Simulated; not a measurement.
# GeH5 (doublet): one geometry, many settings at distance Ge1–H5 along a hydrogen transfer = 1.670 Å

Aim: run GeH5 (doublet) at one geometry under a spread of methods and options, and see what each costs and gives.

Method: the settings change from run to run; program: unnamed code, Gaussian basis.

7 further runs of the same task are left out: 7 that didn't finish.

### Step 1. The geometry

The geometry derives from fragments relaxed apart (PBE0/def2-TZVP) and kept rigid, so it is no stationary point. A hydrogen atom is moved between rigid fragments. No spin-orbit coupling is included. The filled d shell of Ge may be among the frozen orbitals whatever the setting's name suggests; the logs give the count.

6 atoms, charge 0, spin multiplicity 2.

Atoms are counted from 1 here; the program's logs count them from 0.

Bond lengths: Ge1–H2 1.534 Å, Ge1–H3 1.534 Å, Ge1–H4 1.534 Å, Ge1–H5 1.670 Å. Angles: H2–Ge1–H3 109.5°, H2–Ge1–H4 109.5°, H2–Ge1–H5 109.5°, H3–Ge1–H4 109.5°, H3–Ge1–H5 109.5°, H4–Ge1–H5 109.5°.

### Step 2. CCSD(T) on ROHF/cc-pVDZ

File in.yaml:

```yaml
crystal:
  periodic: [false, false, false]
  atoms:
    - {symbol: Ge, position_ang: [-0.035432, 0.000000, 0.000000]}
    - {symbol: H, position_ang: [-0.546882, 1.446599, 0.000000]}
    - {symbol: H, position_ang: [-0.546882, -0.723300, 1.252791]}
    - {symbol: H, position_ang: [-0.546882, -0.723299, -1.252792]}
    - {symbol: H, position_ang: [1.634568, 0.000000, 0.000000]}
    - {symbol: H, position_ang: [2.559568, 0.000000, 0.000000]}
basis:
  gaussian: {orbitals: cc-pVDZ}
magnetization: {spin_polarized: false, initial_magnetization: 1}
correlation: {method: ccsd_t, electrons: valence}
```

Started as:

```bash
$ dft run in.yaml --threads 1 --pin off --events-out ev --progress --plain --max-ram 2393MiB
```

Output:

```text
Functional definition: HF
  name "HF"
  cite "Fock, Z. Phys. 61, 126 (1930) doi:10.1007/BF01340294"
  parent pbe
  exchange = exact_x
  correlation = 0
541 factors; integrals over basis functions are off by at most 9.2e-4 eV
mean field evaluation 1: about -56547.7891 eV, gradient 9.2e0 eV
mean field evaluation 2: about -56547.7979 eV, gradient 9.2e0 eV
mean field evaluation 4: about -56548.3725 eV, gradient 7.1e-1 eV
mean field evaluation 8: about -56548.3804 eV, gradient 7.5e-3 eV
mean field evaluation 16: about -56548.3796 eV, gradient 1.3e-1 eV
mean field -56548.38041865 eV, -2078.1146505163 hartree, gradient 9.7e-6 eV, S^2 0.750000; 0 other end points of the search recorded, 0 dependent functions left out
9 core orbitals not correlated: weight in the atoms' cores, before any rotation towards them, 1.000 or more for the frozen orbitals, at most 0.000 for the correlated occupied ones
reference -56548.38041865 eV, -2078.1146505163 hartree; 10, 9 occupied and 33, 34 virtual orbitals, 541 factors
second order -4.03810186 eV of doubles, -0.09920492 eV of singles
cycle   1  -4.76601661 eV  change   -6.3e-1 eV  update   6.2e-2
cycle   2  -5.01771762 eV  change   -2.5e-1 eV  update   2.2e-2
cycle   3  -5.03335513 eV  change   -1.6e-2 eV  update   7.1e-3
cycle   4  -5.03330947 eV  change    4.6e-5 eV  update   3.0e-3
cycle   5  -5.03272117 eV  change    5.9e-4 eV  update   1.0e-3
cycle   6  -5.03277193 eV  change   -5.1e-5 eV  update   3.0e-4
cycle   7  -5.03289435 eV  change   -1.2e-4 eV  update   8.9e-5
cycle   8  -5.03292322 eV  change   -2.9e-5 eV  update   2.6e-5
cycle   9  -5.03291731 eV  change    5.9e-6 eV  update   6.3e-6
perturbative correction -0.11426742 eV, -0.0041992502 hartree
Total energy: -56553.52760338 eV, -2078.3038060664 hartree
```

It took 2.6 s on 1 thread of Intel Xeon Platinum 8375C at 2.90GHz, shared host.

From the report: correlation -5.1472 eV; T1 0.015; largest double amplitude 0.04.

### Step 3. CISD/def2-SVP

in.yaml, as its differences from that of step 2:

```diff
@@ -10,4 +10,6 @@
 basis:
-  gaussian: {orbitals: cc-pVDZ}
+  gaussian: {orbitals: def2-SVP}
 magnetization: {spin_polarized: false, initial_magnetization: 1}
-correlation: {method: ccsd_t, electrons: valence}
+correlation: {active_space: {ras: {orbitals: [4, 1, 38], electrons: 9, max_holes: 2, max_particles: 2}, fixed_orbitals: true}}
+scf: {lower_state_search: light}
+output: {forces: true}
```

Launched as before.

Output (excerpt; [...] marks lines left out):

```text
Functional definition: HF
  name "HF"
  cite "Fock, Z. Phys. 61, 126 (1930) doi:10.1007/BF01340294"
  parent pbe
[...]
573 factors; integrals over basis functions are off by at most 1.4e-3 eV
[...]
mean field -56542.11320243 eV, -2077.8843345684 hartree, gradient 1.3e-6 eV, S^2 0.750000; 0 other end points of the search recorded, 0 dependent functions left out
reference -56542.11320243 eV, -2077.8843345684 hartree; 19, 18 occupied and 38, 39 virtual orbitals, 573 factors
state -56546.32276450 eV, -2078.0390331212 hartree
[...]
Total energy: -56546.32276450 eV, -2078.0390331212 hartree
Atom 0 at    -0.035432     0.000000     0.000000 Å, force    -1.499528    -0.000000     0.000000 eV/Å
Atom 1 at    -0.546882     1.446599     0.000000 Å, force     0.001000     0.099030    -0.000000 eV/Å
Atom 2 at    -0.546882    -0.723300     1.252791 Å, force     0.000999    -0.049515     0.085762 eV/Å
Atom 3 at    -0.546882    -0.723299    -1.252792 Å, force     0.001000    -0.049515    -0.085762 eV/Å
Atom 4 at     1.634568     0.000000     0.000000 Å, force     1.306079     0.000000     0.000000 eV/Å
Atom 5 at     2.559568     0.000000     0.000000 Å, force     0.190450    -0.000000    -0.000000 eV/Å
Dipole moment:    -0.033150     0.000000    -0.000000 e Å
```

Run time: 3.8 s. Hardware: 1 thread of Intel Xeon Platinum 8375C at 2.90GHz, shared host.

From the report: 31,346 determinants.

### Step 4. CCSD/STO-3G

in.yaml, as its differences from that of step 3:

```diff
@@ -10,6 +10,5 @@
 basis:
-  gaussian: {orbitals: def2-SVP}
-magnetization: {spin_polarized: false, initial_magnetization: 1}
-correlation: {active_space: {ras: {orbitals: [4, 1, 38], electrons: 9, max_holes: 2, max_particles: 2}, fixed_orbitals: true}}
-scf: {lower_state_search: light}
-output: {forces: true}
+  gaussian: {orbitals: STO-3G}
+magnetization: {spin_polarized: true, initial_magnetization: 1}
+hamiltonian: {xc: {name: PBE0}}
+correlation: {method: ccsd, electrons: valence}
```

The command is unchanged.

Output (excerpt; [...] marks lines left out):

```text
Functional definition: PBE0
  name "PBE0"
  cite "Adamo & Barone, J. Chem. Phys. 110, 6158 (1999) doi:10.1063/1.478522"
  cite "Perdew, Burke & Ernzerhof, Phys. Rev. Lett. 77, 3865 (1996) doi:10.1103/PhysRevLett.77.3865"
  parent pbe
[...]
243 factors; integrals over basis functions are off by at most 2.5e-5 eV
[...]
mean field -55938.31772788 eV, -2055.6952601459 hartree, gradient 4.7e-6 eV, S^2 0.756983; 1 other end points of the search recorded, 0 dependent functions left out
9 core orbitals not correlated: weight in the atoms' cores, before any rotation towards them, 1.000 or more for the frozen orbitals, at most 0.000 for the correlated occupied ones
reference -55905.64418167 eV, -2054.4945294697 hartree; 10, 9 occupied and 4, 5 virtual orbitals, 243 factors
second order -1.41906206 eV of doubles, -0.40454808 eV of singles
cycle   1  -2.24002276 eV  change   -4.3e-1 eV  update   6.1e-2
[...]
cycle   9  -2.56087933 eV  change   -7.8e-6 eV  update   1.3e-5
Total energy: -55908.20506100 eV, -2054.5886400494 hartree
```

It took 1.1 s on 1 thread of Intel Xeon Platinum 8375C at 2.90GHz, shared host.

From the report: ⟨S²⟩ of the determinant 0.757 (pure doublet: 0.75); correlation -2.5609 eV; T1 0.024; largest double amplitude 0.09. The orbitals are Kohn-Sham ones, so correlation energy and T1 don't compare with those on Hartree-Fock orbitals.

### Step 5. HF/6-31G

in.yaml, as its differences from that of step 4:

```diff
@@ -10,5 +10,5 @@
 basis:
-  gaussian: {orbitals: STO-3G}
+  gaussian: {orbitals: 6-31G, fitting: {mean_field: def2-universal-jkfit}}
 magnetization: {spin_polarized: true, initial_magnetization: 1}
-hamiltonian: {xc: {name: PBE0}}
-correlation: {method: ccsd, electrons: valence}
+hamiltonian: {xc: hf}
+output: {forces: true, orbitals: {seedname: orbitals}}
```

The command is unchanged.

Output (excerpt; [...] marks lines left out):

```text
Functional definition: HF
  name "HF"
  cite "Fock, Z. Phys. 61, 126 (1930) doi:10.1007/BF01340294"
  parent pbe
[...]
356 factors; integrals over basis functions are off by at most 8.0e-2 eV
[...]
mean field -56539.66729329 eV, -2077.7944490656 hartree, gradient 2.1e-5 eV, S^2 0.776480; 0 other end points of the search recorded, 0 dependent functions left out
[...]
reference -56539.66729329 eV, -2077.7944490656 hartree; 19, 18 occupied and 20, 21 virtual orbitals, 356 factors
Total energy: -56539.66729329 eV, -2077.7944490656 hartree
Atom 0 at    -0.035432     0.000000     0.000000 Å, force    -1.554698    -0.000000     0.000000 eV/Å
Atom 1 at    -0.546882     1.446599     0.000000 Å, force    -0.010284     0.087104    -0.000000 eV/Å
Atom 2 at    -0.546882    -0.723300     1.252791 Å, force    -0.010284    -0.043552     0.075434 eV/Å
Atom 3 at    -0.546882    -0.723299    -1.252792 Å, force    -0.010284    -0.043552    -0.075434 eV/Å
Atom 4 at     1.634568     0.000000     0.000000 Å, force     1.277214    -0.000000    -0.000000 eV/Å
Atom 5 at     2.559568     0.000000     0.000000 Å, force     0.308336     0.000000     0.000000 eV/Å
Dipole moment:    -0.003777     0.000000    -0.000000 e Å
```

It took 0.27 s on 1 thread of Intel Xeon Platinum 8375C at 2.90GHz, shared host.

From the report: ⟨S²⟩ of the determinant 0.776 (pure doublet: 0.75).

### Step 6. CASSCF(9,6)/6-31G

in.yaml, as its differences from that of step 5:

```diff
@@ -10,5 +10,6 @@
 basis:
-  gaussian: {orbitals: 6-31G, fitting: {mean_field: def2-universal-jkfit}}
-magnetization: {spin_polarized: true, initial_magnetization: 1}
-hamiltonian: {xc: hf}
-output: {forces: true, orbitals: {seedname: orbitals}}
+  gaussian: {orbitals: 6-31G}
+magnetization: {spin_polarized: false, initial_magnetization: 1}
+correlation: {active_space: {window: {electrons: 9, orbitals: 6}}}
+accuracy: high
+output: {forces: true}
```

Launched as before.

Output (excerpt; [...] marks lines left out):

```text
Functional definition: HF
  name "HF"
  cite "Fock, Z. Phys. 61, 126 (1930) doi:10.1007/BF01340294"
  parent pbe
[...]
729 factors; integrals over basis functions are off by at most 4.8e-9 eV
[...]
mean field -56539.47610181 eV, -2077.7874229081 hartree, gradient 6.4e-8 eV, S^2 0.750000; 0 other end points of the search recorded, 0 dependent functions left out
reference -56539.47610181 eV, -2077.7874229081 hartree; 19, 18 occupied and 20, 21 virtual orbitals, 729 factors
state -56540.11736910 eV, -2077.8109890464 hartree
[...]
Total energy: -56540.11736910 eV, -2077.8109890464 hartree
Atom 0 at    -0.035432     0.000000     0.000000 Å, force    -1.862774    -0.000000     0.000000 eV/Å
Atom 1 at    -0.546882     1.446599     0.000000 Å, force    -0.032645     0.097435     0.000000 eV/Å
Atom 2 at    -0.546882    -0.723300     1.252791 Å, force    -0.032645    -0.048718     0.084381 eV/Å
Atom 3 at    -0.546882    -0.723299    -1.252792 Å, force    -0.032645    -0.048718    -0.084381 eV/Å
Atom 4 at     1.634568     0.000000     0.000000 Å, force     1.567866    -0.000000    -0.000000 eV/Å
Atom 5 at     2.559568     0.000000     0.000000 Å, force     0.392842     0.000000    -0.000000 eV/Å
Dipole moment:     0.018195     0.000000     0.000000 e Å
```

It took 2.9 s on 1 thread of Intel Xeon Platinum 8375C at 2.90GHz, shared host.

From the report: 90 determinants; active occupations 2.00, 2.00, 2.00, 1.97, 1.00, 0.03.

### Step 7. CASSCF(7,4)/cc-pVDZ

in.yaml, as its differences from that of step 6:

```diff
@@ -10,6 +10,6 @@
 basis:
-  gaussian: {orbitals: 6-31G}
+  gaussian: {orbitals: cc-pVDZ}
 magnetization: {spin_polarized: false, initial_magnetization: 1}
-correlation: {active_space: {window: {electrons: 9, orbitals: 6}}}
+correlation: {active_space: {window: {electrons: 7, orbitals: 4}, states: [{multiplicity: 2, weights: [0.5, 1, 1]}]}}
 accuracy: high
-output: {forces: true}
+scf: {lower_state_search: full}
```

The command is unchanged.

Output:

```text
Functional definition: HF
  name "HF"
  cite "Fock, Z. Phys. 61, 126 (1930) doi:10.1007/BF01340294"
  parent pbe
  exchange = exact_x
  correlation = 0
1134 factors; integrals over basis functions are off by at most 4.5e-9 eV
mean field evaluation 1: about -56547.7822 eV, gradient 9.2e0 eV
mean field evaluation 2: about -56547.7981 eV, gradient 9.2e0 eV
mean field evaluation 4: about -56548.3728 eV, gradient 7.1e-1 eV
mean field evaluation 8: about -56548.3805 eV, gradient 7.5e-3 eV
mean field evaluation 16: about -56509.6287 eV, gradient 3.5e1 eV
mean field evaluation 32: about -56514.9713 eV, gradient 3.5e1 eV
mean field -56548.38053438 eV, -2078.1146547695 hartree, gradient 7.2e-8 eV, S^2 0.750000; 3 other end points of the search recorded, 0 dependent functions left out
reference -56548.38053438 eV, -2078.1146547695 hartree; 19, 18 occupied and 33, 34 virtual orbitals, 1134 factors
state -56547.87483641 eV, -2078.0960707117 hartree
state -56541.35314550 eV, -2077.8564029916 hartree
state -56541.35314550 eV, -2077.8564029915 hartree
Total energy: -56542.65748368 eV, -2077.9043365356 hartree
```

Wall time 3.4 s (1 thread of Intel Xeon Platinum 8375C at 2.90GHz, shared host).

From the report: 4 determinants; active occupations (of the averaged states) 2.00, 1.80, 1.60, 1.60.

### Step 8. CISD/cc-pVDZ

in.yaml, as its differences from that of step 7:

```diff
@@ -12,4 +12,2 @@
 magnetization: {spin_polarized: false, initial_magnetization: 1}
-correlation: {active_space: {window: {electrons: 7, orbitals: 4}, states: [{multiplicity: 2, weights: [0.5, 1, 1]}]}}
-accuracy: high
-scf: {lower_state_search: full}
+correlation: {active_space: {ras: {orbitals: [9, 1, 33], electrons: 19, max_holes: 2, max_particles: 2}, fixed_orbitals: true}}
```

The command is unchanged.

Output:

```text
Functional definition: HF
  name "HF"
  cite "Fock, Z. Phys. 61, 126 (1930) doi:10.1007/BF01340294"
  parent pbe
  exchange = exact_x
  correlation = 0
541 factors; integrals over basis functions are off by at most 9.2e-4 eV
mean field evaluation 1: about -56547.7891 eV, gradient 9.2e0 eV
mean field evaluation 2: about -56547.7979 eV, gradient 9.2e0 eV
mean field evaluation 4: about -56548.3725 eV, gradient 7.1e-1 eV
mean field evaluation 8: about -56548.3804 eV, gradient 7.5e-3 eV
mean field -56548.38041865 eV, -2078.1146505163 hartree, gradient 9.7e-6 eV, S^2 0.750000; 0 other end points of the search recorded, 0 dependent functions left out
reference -56548.38041865 eV, -2078.1146505163 hartree; 19, 18 occupied and 33, 34 virtual orbitals, 541 factors
state -56553.10506824 eV, -2078.2882781863 hartree
Total energy: -56553.10506824 eV, -2078.2882781863 hartree
```

Run time: 9.5 s. Hardware: 1 thread of Intel Xeon Platinum 8375C at 2.90GHz, shared host.

From the report: 114,869 determinants.

### Step 9. CCSD(T)/cc-pVDZ

in.yaml, as its differences from that of step 8:

```diff
@@ -12,2 +12,6 @@
 magnetization: {spin_polarized: false, initial_magnetization: 1}
-correlation: {active_space: {ras: {orbitals: [9, 1, 33], electrons: 19, max_holes: 2, max_particles: 2}, fixed_orbitals: true}}
+hamiltonian: {xc: {name: PBE0}}
+correlation: {method: ccsd_t, electrons: outside_noble_gas, diis_vectors: 2}
+accuracy: high
+scf: {omitted_lower_state_checks: [cluster_reference]}
+output: {forces: true}
```

Launched as before.

Output (excerpt; [...] marks lines left out):

```text
Functional definition: PBE0
  name "PBE0"
  cite "Adamo & Barone, J. Chem. Phys. 110, 6158 (1999) doi:10.1063/1.478522"
  cite "Perdew, Burke & Ernzerhof, Phys. Rev. Lett. 77, 3865 (1996) doi:10.1103/PhysRevLett.77.3865"
  parent pbe
[...]
1134 factors; integrals over basis functions are off by at most 4.5e-9 eV
[...]
mean field -56588.44433600 eV, -2079.5869723226 hartree, gradient 4.2e-8 eV, S^2 0.750000; 0 other end points of the search recorded, 0 dependent functions left out
14 core orbitals not correlated: weight in the atoms' cores, before any rotation towards them, 0.999 or more for the frozen orbitals, at most 0.000 for the correlated occupied ones
reference -56548.04571774 eV, -2078.1023504850 hartree; 5, 4 occupied and 33, 34 virtual orbitals, 1134 factors
second order -3.59490648 eV of doubles, -0.24266724 eV of singles
cycle   1  -4.44117280 eV  change   -6.0e-1 eV  update   5.3e-2
[...]
cycle  25  -4.65611019 eV  change  -3.6e-10 eV  update  6.8e-10
perturbative correction -0.08824622 eV, -0.0032429886 hartree
[...]
Total energy: -56552.79007415 eV, -2078.2767023673 hartree
Atom 0 at    -0.035432     0.000000     0.000000 Å, force    -1.488155    -0.000000    -0.000000 eV/Å
Atom 1 at    -0.546882     1.446599     0.000000 Å, force    -0.048829     0.237773     0.000000 eV/Å
Atom 2 at    -0.546882    -0.723300     1.252791 Å, force    -0.048829    -0.118886     0.205917 eV/Å
Atom 3 at    -0.546882    -0.723299    -1.252792 Å, force    -0.048829    -0.118886    -0.205917 eV/Å
Atom 4 at     1.634568     0.000000     0.000000 Å, force     1.419748     0.000000    -0.000000 eV/Å
Atom 5 at     2.559568     0.000000     0.000000 Å, force     0.214893     0.000000     0.000000 eV/Å
Dipole moment:    -0.022404     0.000000     0.000000 e Å
Checks for a lower state left out: cluster_reference
```

It took 15 s on 1 thread of Intel Xeon Platinum 8375C at 2.90GHz, shared host; peak memory 0.28 GiB.

From the report: correlation -4.7444 eV; T1 0.023; largest double amplitude 0.04. The orbitals are Kohn-Sham ones, so correlation energy and T1 don't compare with those on Hartree-Fock orbitals.

### Step 10. All runs side by side

Where basis and cores are those of an earlier UCCSDT(Q)/cc-pVDZ run (-56552.9598 eV), and the state is the same kind, the miss against it is given.

| level | correlated | functions | energy (eV) | from UCCSDT(Q) (meV) | time |
| --- | --- | --- | --- | --- | --- |
| CCSD(T) on ROHF/cc-pVDZ | valence | 52 | -56553.5276 |  | 2.6 s |
| CISD/def2-SVP | outside noble gas | 57 | -56546.3228 |  | 3.8 s |
| CCSD/STO-3G (on PBE0 orbitals) | valence | 23 | -55908.2051 |  | 1.1 s |
| HF/6-31G |  | 39 | -56539.6673 |  | 0.27 s |
| CASSCF(9,6)/6-31G |  | 39 | -56540.1174 |  | 2.9 s |
| CASSCF(7,4)/cc-pVDZ (mean of several states) |  | 52 | -56542.6575 |  | 3.4 s |
| CISD/cc-pVDZ | valence | 52 | -56553.1051 |  | 9.5 s |
| CCSD(T)/cc-pVDZ (on PBE0 orbitals) | outside noble gas | 52 | -56552.7901 | 169.7 | 15 s |

### Step 11. Outcome

| quantity | value |
| --- | --- |
| runs | 8 |
| quickest | HF/6-31G, 0.27 s |
| slowest | CCSD(T)/cc-pVDZ (on PBE0 orbitals), 15 s |

**Reading.** Total energies in different bases, with other cores or another treatment of relativity can't be set against each other. CCSD(T)/cc-pVDZ (on PBE0 orbitals) took 56 times as long as HF/6-31G; the jobs differ in more than the method. Cores frozen from Kohn-Sham orbitals shift the total energy.
